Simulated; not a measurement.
# Al2Te5: a relaxation, part 2 of 3

Aim: relax the cell and atoms of Al2Te5.

DFT PBEsol, scalar-relativistic, plane waves, PAW.

### Step 3. The relaxation

Input file input.yaml:

```yaml
crystal:
  lattice:
    - [7.0441548932, -2.0945444797, 0.0]
    - [7.0441548932, 2.0945444797, 0.0]
    - [-6.227909045, 0.0, 8.1425888418]
  atoms:
    - { symbol: Al, position: [0.37049554, 0.37049554, 0.59810599] }
    - { symbol: Al, position: [0.62950446, 0.62950446, 0.40189401] }
    - { symbol: Te, position: [0.58145532, 0.58145532, 0.87374735] }
    - { symbol: Te, position: [0.41854468, 0.41854468, 0.12625265] }
    - { symbol: Te, position: [0.0, 0.0, 0.0] }
    - { symbol: Te, position: [0.18147808, 0.18147808, 0.59993166] }
    - { symbol: Te, position: [0.81852192, 0.81852192, 0.40006834] }
basis:
  ecutwfc: 420
kpoints:
  mp_grid: { grid: [8, 8, 4] }
hamiltonian:
  xc: pbesol
scf:
  occupations: { method: gaussian, width: 0.02 }
output:
  forces: true
  stress: true
  eigenvalues: true
  write_density: true
  write_potential: true
  elf: true
  volumetric_format: npy
relax:
  adjacent_minimum: "off"
  f_tol: 0.005
  max_steps: 80
  cell: { stress_tol: 0.05 }
```

Command:

```sh
dft run input.yaml --threads 2 --pin off --max-ram 5120MiB --backend cpu --events-out ev --progress --plain --runs-dir out
```

Output:

```text
Warning: RAYON_NUM_THREADS=2 ignored (pool sized by the plan → 2); use --threads N
basis.fft_grid_basis auto: the FFT boxes are laid along the combinations [[1, -1, 0], [0, 1, 0], [1, 0, 1]] of the cell's own vectors, 4.189, 7.349 and 8.447 Å long. The dense box has 30×50×60 points. Along the cell's own vectors, as sized, it would have 50×50×72, 2.00 times as many. Of the 4 symmetry operations that the crystal satisfies within crystal.symmetry.tolerance (time reversal apart; of a slab, those that keep its plane) the dense box along the cell's own vectors carries 4, and the one as laid loses 2 of those. basis.fft_grid_basis: typed keeps the cell's own vectors: state it where this run's energies or levels are differenced outside the engine with another run's, or held beside a run that keeps those vectors. Those combinations have planes normal to reciprocal vector 3, as the cell's own vectors have. Each planar average written beside output.write_density, output.write_potential has a row for each plane of the box: 60. The volumetric files lie along those combinations, not along the cell's own vectors: a cube or XSF file states them, and fields.json those of NumPy files.
Engine: dft, aarch64-unknown-linux-gnu
Pseudopotentials: kind: paw
Pseudopotential: Al, paw, valence charge 3, recommended cutoff 420 eV (normal), Al.paw
Pseudopotential: Te, paw, valence charge 16, recommended cutoff 420 eV (normal), Te.paw
Functional definition: PBEsol
  exchange = pbesol_x
  correlation = pbesol_c
Crystal: 7 atoms, lattice volume = 240.276 Å³
Basis set: ecut = 420 eV, 4677 PW (Γ), FFT grids on a1−a2, a2, a1+a3, exchange–correlation on 60×100×120 points (8 copies of the dense FFT grid, shifted against one another)
Bands: 52, of which v1, the nominal top of the filled ones, is band 43 counted from 1 (42 counted from 0)
Symmetry: 4 space group operations
Space group: C2/m (ITA 12), of the structure as read, at distance tolerance 6.2e-5 Å
k-points: 78 of 256
Non-local potential: Al, projectors of the file, l = 0: 2, l = 1: 2, l = 2: 1
Non-local potential: Te, projectors of the file, l = 0: 2, l = 1: 2, l = 2: 2, l = 3: 2
PAW form: soft (Blöchl's): semilocal exchange-correlation on the pseudo side does not see the compensation charge
PAW frozen core: Al, regenerated for the run's functional, and the local potential with it (the file was generated under x = pbe(κ = 0.804, μ = 0.2195149727645171), c = pbe(β = 0.06672455060314922))
PAW frozen core: Te, regenerated for the run's functional, and the local potential with it (the file was generated under x = pbe(κ = 0.804, μ = 0.2195149727645171), c = pbe(β = 0.06672455060314922))
PAW one-centre angular grid: Al, 110 points (default); XC on 64 Gauss nodes
PAW one-centre angular grid: Te, 590 points (default); XC on 64 Gauss nodes
Initial density: superposition of atomic densities (neutral atoms: chi_scale 0, normalization atom), corrected by the library's trained network
Initial wavefunctions: pseudopotential atomic-orbital guess
Functional: x = pbesol(κ = 0.804, μ = 0.12345679012345678), c = pbesol(β = 0.046)
SCF iter   1: F=—  HF=-35558.569872 eV  |F-HF|=—  |Δ(HF+E_count)|=         —  Δρ=2.19e-3  dr2=1.57e-2  ethr=1.77e-3  ⟨swp⟩=8.2  Hψ=17004  notcnv=0  defer=1
preconditioner: auto → Resta (q_TF=auto, 2.299 Å⁻¹)  ε∞=4.2  [insulator: Δε(μ)=0.956 eV  Ē_g=8.073 eV  σ=0.020 eV  W_gap=1.00  n_scr=50 (ndim 8)  ℏωp=14.4 eV  f_vac=0.047  D(μ)=0.00/eV (n_scr^D=0)  ε∞_Penn≈4.2]
SCF iter   2: F=—  HF=-35558.565027 eV  |F-HF|=—  |Δ(HF+E_count)|=   4.84e-3  Δρ=1.25e-3  dr2=4.18e-3  ethr=1.83e-5  ⟨swp⟩=2.3  Hψ=6459  notcnv=0  defer=303
SCF iter   3: F=—  HF=-35558.565341 eV  |F-HF|=—  |Δ(HF+E_count)|=   3.14e-4  Δρ=3.32e-4  dr2=5.13e-4  ethr=4.87e-6  ⟨swp⟩=2.0  Hψ=7504  notcnv=0  defer=303
SCF iter   4: F=—  HF=-35558.565295 eV  |F-HF|=—  |Δ(HF+E_count)|=   4.61e-5  Δρ=1.36e-4  dr2=8.13e-5  ethr=5.96e-7  ⟨swp⟩=2.0  Hψ=6660  notcnv=0  defer=303
SCF iter   5: F=—  HF=-35558.565328 eV  |F-HF|=—  |Δ(HF+E_count)|=   3.33e-5  Δρ=2.78e-5  dr2=2.62e-6  ethr=9.45e-8  ⟨swp⟩=2.0  Hψ=5043  notcnv=0  defer=303
SCF iter   6: F=—  HF=-35558.565331 eV  |F-HF|=—  |Δ(HF+E_count)|=   2.88e-6  Δρ=9.54e-6  dr2=2.83e-7  ethr=3.05e-9  ⟨swp⟩=2.0  Hψ=7107  notcnv=0  defer=303
SCF iter   7: F=-35558.565331 eV  HF=-35558.565331 eV  |F-HF|=3.64e-10  |Δ(HF+E_count)|=   3.10e-7  Δρ=3.55e-6  dr2=5.03e-8  ethr=1.16e-10  ⟨swp⟩=16.9  Hψ=30498  notcnv=0
SCF 1 converged in 7 iterations: F = -35558.565331 eV  dr2 = 5.03e-8
relax step   1: F+E_penalty+E_count = -35558.56533126 eV  Δ(F+E_penalty+E_count) = +0.000e0 eV  max|allowed force component| = 1.370e-1 eV/Å  Δτ_max = 0.0000 Å  P = -0.933 GPa  Ω = 240.276 Å³  (7 SCF iters, dr2 threshold 1.00e-7 eV, accepted)
Crystal: 7 atoms, lattice volume = 220.816 Å³
Basis set: ecut = 420 eV, 4323 PW (Γ), FFT grids on a1−a2, a2, a1+a3, exchange–correlation on 60×100×120 points (8 copies of the dense FFT grid, shifted against one another)
Initial density: handed on by an earlier stage of this run
Initial wavefunctions: those handed on with the density
iter 1 solved again at ethr=4.41e-5 eV; its pass at ethr=3.10e-3 eV (dr2=3.79e-2 eV) is discarded
SCF iter   1: F=—  HF=-35558.623703 eV  |F-HF|=—  |Δ(HF+E_count)|=         —  Δρ=4.20e-3  dr2=3.92e-2  ethr=4.41e-5  ⟨swp⟩=3.2  Hψ=21536  notcnv=0
preconditioner: auto → Resta (q_TF=auto, 2.332 Å⁻¹)  ε∞=4.4  [insulator: Δε(μ)=0.774 eV  Ē_g=8.186 eV  σ=0.020 eV  W_gap=1.00  n_scr=50 (ndim 8)  ℏωp=15.0 eV  f_vac=0.011  D(μ)=0.00/eV (n_scr^D=0)  ε∞_Penn≈4.4]
SCF iter   2: F=—  HF=-35558.616234 eV  |F-HF|=—  |Δ(HF+E_count)|=   7.47e-3  Δρ=2.29e-3  dr2=9.94e-3  ethr=4.41e-5  ⟨swp⟩=4.1  Hψ=8096  notcnv=0
SCF iter   3: F=—  HF=-35558.614206 eV  |F-HF|=—  |Δ(HF+E_count)|=   2.03e-3  Δρ=3.79e-4  dr2=5.08e-4  ethr=1.16e-5  ⟨swp⟩=2.2  Hψ=5619  notcnv=0
SCF iter   4: F=—  HF=-35558.614192 eV  |F-HF|=—  |Δ(HF+E_count)|=   1.39e-5  Δρ=1.02e-4  dr2=2.76e-5  ethr=5.90e-7  ⟨swp⟩=2.0  Hψ=5386  notcnv=0
SCF iter   5: F=—  HF=-35558.614206 eV  |F-HF|=—  |Δ(HF+E_count)|=   1.41e-5  Δρ=2.22e-5  dr2=2.37e-6  ethr=3.21e-8  ⟨swp⟩=2.0  Hψ=5438  notcnv=0
SCF iter   6: F=-35558.614207 eV  HF=-35558.614207 eV  |F-HF|=1.70e-8  |Δ(HF+E_count)|=   1.15e-6  Δρ=6.99e-6  dr2=2.23e-7  ethr=8.14e-10  ⟨swp⟩=13.3  Hψ=32198  notcnv=0
SCF 2 converged in 6 iterations: F = -35558.614207 eV  dr2 = 2.23e-7
relax step   2: F+E_penalty+E_count = -35558.61420716 eV  Δ(F+E_penalty+E_count) = -4.888e-2 eV  max|allowed force component| = 1.924e-1 eV/Å  Δτ_max = 0.1121 Å  P = +0.282 GPa  Ω = 220.816 Å³  energy of the carried Pulay correction = +3.246e-3 eV  (6 SCF iters, dr2 threshold 7.00e-7 eV, accepted)
Crystal: 7 atoms, lattice volume = 220.263 Å³
Basis set: ecut = 420 eV, 4315 PW (Γ), FFT grids on a1−a2, a2, a1+a3, exchange–correlation on 60×100×120 points (8 copies of the dense FFT grid, shifted against one another)
iter 1 solved again at ethr=5.29e-6 eV; its pass at ethr=3.10e-3 eV (dr2=4.55e-3 eV) is discarded
SCF iter   1: F=—  HF=-35558.643397 eV  |F-HF|=—  |Δ(HF+E_count)|=         —  Δρ=1.55e-3  dr2=4.42e-3  ethr=5.29e-6  ⟨swp⟩=2.9  Hψ=23287  notcnv=0
preconditioner: auto → Resta (q_TF=auto, 2.332 Å⁻¹)  ε∞=4.4  [insulator: Δε(μ)=0.812 eV  Ē_g=8.193 eV  σ=0.020 eV  W_gap=1.00  n_scr=50 (ndim 8)  ℏωp=15.0 eV  f_vac=0.011  D(μ)=0.00/eV (n_scr^D=0)  ε∞_Penn≈4.4]
SCF iter   2: F=—  HF=-35558.642799 eV  |F-HF|=—  |Δ(HF+E_count)|=   5.98e-4  Δρ=8.85e-4  dr2=1.44e-3  ethr=5.14e-6  ⟨swp⟩=1.0  Hψ=4056  notcnv=0
SCF iter   3: F=—  HF=-35558.642594 eV  |F-HF|=—  |Δ(HF+E_count)|=   2.05e-4  Δρ=9.97e-5  dr2=2.72e-5  ethr=1.67e-6  ⟨swp⟩=2.0  Hψ=5195  notcnv=0
SCF iter   4: F=—  HF=-35558.642598 eV  |F-HF|=—  |Δ(HF+E_count)|=   3.84e-6  Δρ=3.78e-5  dr2=3.51e-6  ethr=3.16e-8  ⟨swp⟩=2.1  Hψ=5663  notcnv=0
SCF iter   5: F=-35558.642599 eV  HF=-35558.642599 eV  |F-HF|=6.38e-8  |Δ(HF+E_count)|=   1.45e-6  Δρ=7.40e-6  dr2=2.96e-7  ethr=8.14e-10  ⟨swp⟩=13.4  Hψ=30792  notcnv=0
SCF 3 converged in 5 iterations: F = -35558.642599 eV  dr2 = 2.96e-7
relax step   3: F+E_penalty+E_count = -35558.64259938 eV  Δ(F+E_penalty+E_count) = -2.839e-2 eV  max|allowed force component| = 6.419e-2 eV/Å  Δτ_max = 0.0399 Å  P = +0.175 GPa  Ω = 220.263 Å³  energy of the carried Pulay correction = +3.343e-3 eV  (5 SCF iters, dr2 threshold 7.00e-7 eV, accepted)
[... 10 lines left out ...]
relax step   4: F+E_penalty+E_count = -35558.64541468 eV  Δ(F+E_penalty+E_count) = -2.815e-3 eV  max|allowed force component| = 7.016e-2 eV/Å  Δτ_max = 0.0239 Å  P = +0.163 GPa  Ω = 219.108 Å³  energy of the carried Pulay correction = +3.544e-3 eV  (5 SCF iters, dr2 threshold 5.18e-7 eV, accepted)
[... 10 lines left out ...]
relax step   5: F+E_penalty+E_count = -35558.64699382 eV  Δ(F+E_penalty+E_count) = -1.579e-3 eV  max|allowed force component| = 2.991e-2 eV/Å  Δτ_max = 0.0194 Å  P = -0.016 GPa  Ω = 219.122 Å³  energy of the carried Pulay correction = +3.542e-3 eV  (5 SCF iters, dr2 threshold 3.08e-7 eV, accepted)
[... 10 lines left out ...]
relax step   6: F+E_penalty+E_count = -35558.64749912 eV  Δ(F+E_penalty+E_count) = -5.053e-4 eV  max|allowed force component| = 1.525e-2 eV/Å  Δτ_max = 0.0148 Å  P = -0.021 GPa  Ω = 218.853 Å³  energy of the carried Pulay correction = +3.589e-3 eV  (5 SCF iters, dr2 threshold 5.59e-8 eV, accepted)
[... 9 lines left out ...]
relax step   7: F+E_penalty+E_count = -35558.64764477 eV  Δ(F+E_penalty+E_count) = -1.456e-4 eV  max|allowed force component| = 1.196e-3 eV/Å  Δτ_max = 0.0036 Å  P = +0.000 GPa  Ω = 218.756 Å³  energy of the carried Pulay correction = +3.606e-3 eV  (4 SCF iters, dr2 threshold 3.54e-8 eV, accepted)
Basis set: ecut = 420 eV, 4279 PW (Γ), FFT grids on a1−a2, a2, a1+a3, exchange–correlation on 60×96×120 points (8 copies of the dense FFT grid, shifted against one another)
Initial wavefunctions: pseudopotential atomic-orbital guess (no wavefunctions were taken with the density)
iter 1 solved again at ethr=5.12e-7 eV; its pass at ethr=3.10e-3 eV (dr2=4.40e-4 eV) is discarded
SCF iter   1: F=—  HF=-35558.644701 eV  |F-HF|=—  |Δ(HF+E_count)|=         —  Δρ=7.39e-5  dr2=1.73e-6  ethr=5.12e-7  ⟨swp⟩=3.5  Hψ=27584  notcnv=0
preconditioner: auto → Resta (q_TF=auto, 2.335 Å⁻¹)  ε∞=4.4  [insulator: Δε(μ)=0.776 eV  Ē_g=8.187 eV  σ=0.020 eV  W_gap=1.00  n_scr=50 (ndim 8)  ℏωp=15.1 eV  f_vac=0.009  D(μ)=0.00/eV (n_scr^D=0)  ε∞_Penn≈4.4]
SCF iter   2: F=—  HF=-35558.644714 eV  |F-HF|=—  |Δ(HF+E_count)|=   1.26e-5  Δρ=3.68e-5  dr2=4.59e-7  ethr=2.01e-9  ⟨swp⟩=2.1  Hψ=7419  notcnv=0
SCF iter   3: F=—  HF=-35558.644715 eV  |F-HF|=—  |Δ(HF+E_count)|=   6.84e-7  Δρ=7.48e-6  dr2=3.11e-8  ethr=5.34e-10  ⟨swp⟩=2.2  Hψ=7361  notcnv=0
SCF iter   4: F=—  HF=-35558.644715 eV  |F-HF|=—  |Δ(HF+E_count)|=   2.60e-8  Δρ=5.72e-7  dr2=6.00e-10  ethr=3.62e-11  ⟨swp⟩=2.0  Hψ=5460  notcnv=0
SCF iter   5: F=-35558.644715 eV  HF=-35558.644715 eV  |F-HF|=2.18e-11  |Δ(HF+E_count)|=    0.00e0  Δρ=1.62e-7  dr2=6.94e-11  ethr=1.00e-12  ⟨swp⟩=8.1  Hψ=20738  notcnv=0
SCF 8 converged in 5 iterations: F = -35558.644715 eV  dr2 = 6.94e-11
relax step   8: F+E_penalty+E_count = -35558.64471459 eV  Δ(F+E_penalty+E_count) = +2.930e-3 eV  max|allowed force component| = 1.173e-3 eV/Å  Δτ_max = 0.0000 Å  P = -0.009 GPa  Ω = 218.756 Å³  stress off target by 1.55e-2 GPa  SCF on the basis re-selected at this cell (its energy is not comparable with the rows above)  (5 SCF iters)
basis re-selected at this cell: Δ(F+E_penalty+E_count) = +2.930e-3 eV, ΔP = -0.009 GPa vs the last step (what re-selecting the basis moved, of the pressure what is left beyond the Pulay correction that the steps carried, after the strain that the cell walked since its last selection, with what the two solves' SCF thresholds leave and, on support functions, any second-order correction that the steps lacked; it is no measure of the basis error at this ecutwfc). The dense FFT grid was sized anew with the basis: this SCF ran on 30×48×60 points, the steps before it on 30×50×60, so part of this shift can come from that change (see relax.cell in the input reference). This SCF's stress stands 1.55e-2 GPa from its target on what of the cell is left free (relax.cell.stress_tol is 5.00e-2 GPa) and its largest allowed force component is 1.17e-3 eV/Å (relax.f_tol is 5.00e-3 eV/Å): within both
SCF converged after 5 iterations
Free energy (F): -35558.644715 eV
Harris-Foulkes:  -35558.644715 eV  (|F-HF|=2.18e-11)
Internal energy: -35558.644715 eV  (E = F + TS)
E sigma→0 (E₀):  -35558.644715 eV
Fermi energy:    7.648997 eV
--- Per-component energies (eV) ---
  E_band       = -1386.476506
  E_kinetic    = 948.717099
  E_local      = -7263.968697  (includes V_loc(G=0)·N_el)
  E_nonlocal   = -1518.214766
  E_hartree    = 4466.737942
  E_xc         = -694.810542
  E_vxc        = -578.024021  (∫ρ·V_xc dr)
  E_paw        = -23832.840893  (= ΣΔE_a)
  E_vpaw       = -1908.461096  (= ΣTr[D̂ρ^β])
  E_aug_tail   = -0.000920  (compensation charges beyond the density's cutoff)
  E_ewald      = -7666.176291
  E_core_change = 1.912354  (= ΣΔE_core)
  E_smearing   = -0.000000  (= −TS)
  E_closure    = -0.000000  (closes the sum)
  Σ components = -35558.644715   (vs F -35558.644715, Δ=0.00e0)
--- Forces (eV/Å), atoms counted from 1 ---
  atom   1  Al    -0.00023344     0.00000000     0.00029304
  atom   2  Al     0.00023344     0.00000000    -0.00029304
  atom   3  Te    -0.00090470     0.00000000     0.00066067
  atom   4  Te     0.00090470     0.00000000    -0.00066067
  atom   5  Te    -0.00000000     0.00000000     0.00000000
  atom   6  Te    -0.00064233     0.00000000    -0.00117262
  atom   7  Te     0.00064233     0.00000000     0.00117262
  max |Σ_I F_I| component: 0.00e0 eV/Å
--- Stress (GPa, compression-positive) ---
       -0.010708      -0.000000       0.006871
       -0.000000      -0.009894      -0.000000
        0.006872      -0.000000      -0.005740
  P = ⅓ Tr σ = -0.0088 GPa (-0.088 kbar)
--- Band table (eV; the first three rows and the last of 78) ---
  k-point 0: bands = ["-29.7525", "-29.7512", "-29.4922", "-29.4855", "-29.4048", "-29.2869", "-29.2864", "-29.2763", "-29.2755", "-29.2651", "-29.2647", "-29.2468", "-29.2459", "-29.2416", "-29.2412", "-29.1446", "-29.1429", "-29.1370", "-29.1345", "-29.1344", "-29.1325", "-29.1319", "-29.1308", "-29.1292", "-29.1285", "-5.6011", "-4.5974", "-3.8098", "-3.6816", "-1.9299", "1.8345", "1.9554", "3.1350", "3.9555", "4.5402", "4.8453", "5.1754", "5.6923", "5.7813", "5.8667", "6.2994", "6.4261", "6.6245", "8.8274", "9.1592", "9.2811", "9.3589", "10.1775", "10.3808", "11.5259", "11.9626", "12.0232"]
  k-point 1: bands = ["-29.7525", "-29.7512", "-29.4922", "-29.4855", "-29.4048", "-29.2869", "-29.2864", "-29.2763", "-29.2755", "-29.2651", "-29.2647", "-29.2468", "-29.2459", "-29.2416", "-29.2412", "-29.1446", "-29.1429", "-29.1370", "-29.1345", "-29.1343", "-29.1325", "-29.1319", "-29.1308", "-29.1292", "-29.1285", "-5.5364", "-4.7469", "-3.7740", "-3.6410", "-1.9440", "1.9476", "2.0937", "3.2479", "4.1567", "4.4448", "4.5418", "4.9744", "5.2210", "5.6677", "5.6692", "6.4606", "6.5823", "6.9466", "8.7050", "8.8966", "9.2621", "9.7016", "10.3727", "10.7172", "11.2109", "12.0022", "12.0104"]
  k-point 2: bands = ["-29.7525", "-29.7512", "-29.4922", "-29.4855", "-29.4048", "-29.2869", "-29.2864", "-29.2763", "-29.2755", "-29.2651", "-29.2647", "-29.2468", "-29.2459", "-29.2416", "-29.2412", "-29.1446", "-29.1429", "-29.1370", "-29.1345", "-29.1343", "-29.1325", "-29.1319", "-29.1308", "-29.1292", "-29.1285", "-5.4471", "-4.9072", "-3.7398", "-3.6137", "-1.9572", "2.0227", "2.3345", "3.4590", "3.9916", "4.3819", "4.4859", "4.6834", "5.0749", "5.2771", "5.5849", "6.5951", "6.7913", "7.2610", "8.5888", "8.6025", "9.1613", "9.9729", "10.3348", "10.9779", "11.3165", "11.9329", "11.9730"]
  k-point 77: bands = ["-29.7525", "-29.7512", "-29.4922", "-29.4855", "-29.4048", "-29.2874", "-29.2860", "-29.2766", "-29.2751", "-29.2652", "-29.2647", "-29.2471", "-29.2456", "-29.2420", "-29.2409", "-29.1446", "-29.1428", "-29.1371", "-29.1350", "-29.1339", "-29.1323", "-29.1320", "-29.1309", "-29.1304", "-29.1271", "-5.4165", "-4.5422", "-4.3259", "-3.6345", "-1.7418", "1.4203", "2.2575", "3.9241", "4.3485", "4.4178", "4.6723", "5.2229", "5.4174", "5.7810", "6.0333", "6.2030", "6.7289", "6.8075", "8.0370", "8.6463", "8.8179", "9.5471", "9.6237", "10.9894", "11.2676", "11.4579", "11.4804"]
--- Relaxed structure (7 steps of the walk, 7 accepted, 1 SCFs on fresh bases) ---
  F+E_penalty+E_count = -35558.64471459 eV   max|allowed force component| = 1.173e-3 eV/Å   (the final SCF, on the basis selected at the relaxed cell)
  cell:  # Å, volume = 218.7559 Å³
    - [6.7822738502823405, -2.07494325821794, 0.07678881030128917]
    - [6.7822738502823405, 2.07494325821794, 0.07678881030128917]
    - [-5.907610718225083, 0.0, 7.705392146725401]
  atoms:
    - { symbol: Al, position: [0.37366556253045846, 0.37366556253045846, 0.6007662247670715] }
    - { symbol: Al, position: [0.6263344374695414, 0.6263344374695414, 0.39923377523292825] }
    - { symbol: Te, position: [0.5949065587175133, 0.5949065587175133, 0.8825548971425966] }
    - { symbol: Te, position: [0.4050934412824867, 0.4050934412824867, 0.1174451028574034] }
    - { symbol: Te, position: [-1.0090538460224106e-20, -1.0090538460224106e-20, -2.2826060996082014e-20] }
    - { symbol: Te, position: [0.18089111350024495, 0.18089111350024495, 0.6098986165293311] }
    - { symbol: Te, position: [0.819108886499755, 0.819108886499755, 0.3901013834706691] }
```

Run time: 4.2 min. Hardware: 2 threads of Arm Neoverse V1, shared host; peak memory 0.96 GiB.

The steps of the relaxation:

| step | E - E(step 1) (eV/cell) | largest force component (eV/Å) | pressure (GPa) | volume (Å³) |
| --- | --- | --- | --- | --- |
| 1 | 0.0000 | 0.1370 | -0.93 | 240.28 |
| 2 | -0.0489 | 0.1924 | 0.28 | 220.82 |
| 3 | -0.0773 | 0.0642 | 0.17 | 220.26 |
| 4 | -0.0801 | 0.0702 | 0.16 | 219.11 |
| 5 | -0.0817 | 0.0299 | -0.02 | 219.12 |
| 6 | -0.0822 | 0.0152 | -0.02 | 218.85 |
| 7 | -0.0823 | 0.0012 | 0.00 | 218.76 |
| 8 | -0.0794 | 0.0012 | -0.01 | 218.76 |

Step 1 is the start. Step 8 repeats the geometry before it on a plane-wave basis chosen anew for that cell, so its energy need not be comparable with the rows above.

Lengths and angles in the start's conventional setting:

|  | before | after | change |
| --- | --- | --- | --- |
| a (Å) | 14.088 | 13.565 | -3.7 % |
| b (Å) | 4.189 | 4.150 | -0.9 % |
| c (Å) | 10.251 | 9.709 | -5.3 % |
| β (°) | 127.41 | 126.83 | -0.5 % |
| volume (Å³/atom) | 34.33 | 31.25 | -9.0 % |
| shortest distance (Å) | 2.572 | 2.579 | +0.3 % |
| space group (0.01 Å) | C2/m | C2/m | same |

The run keeps the 4 symmetry operations of the start, so it could not have lowered the symmetry.

Axes a, b and c in the maps are those of this run's conventional cell (a, b, c = 13.565, 4.150, 9.709 Å).

Density in a lattice plane of the grid's cell (edges 13.57 and 9.71 Å, at 0.000 of the third edge), which holds Al and Te.

Ten even steps from ' ' (0.01 e/Å³) to '@' (17.50 e/Å³):
```
..                          --++              ::
                          ::%%::                
                                                
                                                
        ==**                                    
      ::**..                                    
                                                
                                      ..**::    
                                      **==      
                                                
                                                
                  ::%%::                        
..::              ++--                          
@@::                                          ::
```
Columns run along the first of these edges and rows up along the second, over one cell in 24 and 14 even steps from the bottom left corner. Atoms in the plane (fractional): Al at (0.37, 0.60), Al at (0.63, 0.40), Te at (0.59, 0.88), Te at (0.41, 0.12), Te at (0.00, 0.00), Te at (0.18, 0.61), Te at (0.82, 0.39).

ELF in the same plane.

Ten even steps from '0' (0.01) to '9' (0.90):
```
341000255310351058101762
410000000003520275004987
000027763137645740003652
000675577479976100000000
006610498008520000000121
037202780112000132114664
056446422420002422464465
046641123100021108720273
012100000002580089401660
000000000167997477557600
025630004754673136772000
478940057202530000000001
326710185015301355200014
325100376563036567300152
```
Columns run along the first of these edges and rows up along the second, over one cell in 24 and 14 even steps from the bottom left corner. Atoms in the plane (fractional): Al at (0.37, 0.60), Al at (0.63, 0.40), Te at (0.59, 0.88), Te at (0.41, 0.12), Te at (0.00, 0.00), Te at (0.18, 0.61), Te at (0.82, 0.39).

Both are smooth fields of the valence electrons: close to the nuclei they are not physical.

The highest ELF values outside the cores: 0.90 on the Al–Te line, 0.9 Å from Al; 0.86 beside Te, off the lines to its neighbours, 1.4 Å from Te.

[end of part 2 of 3]
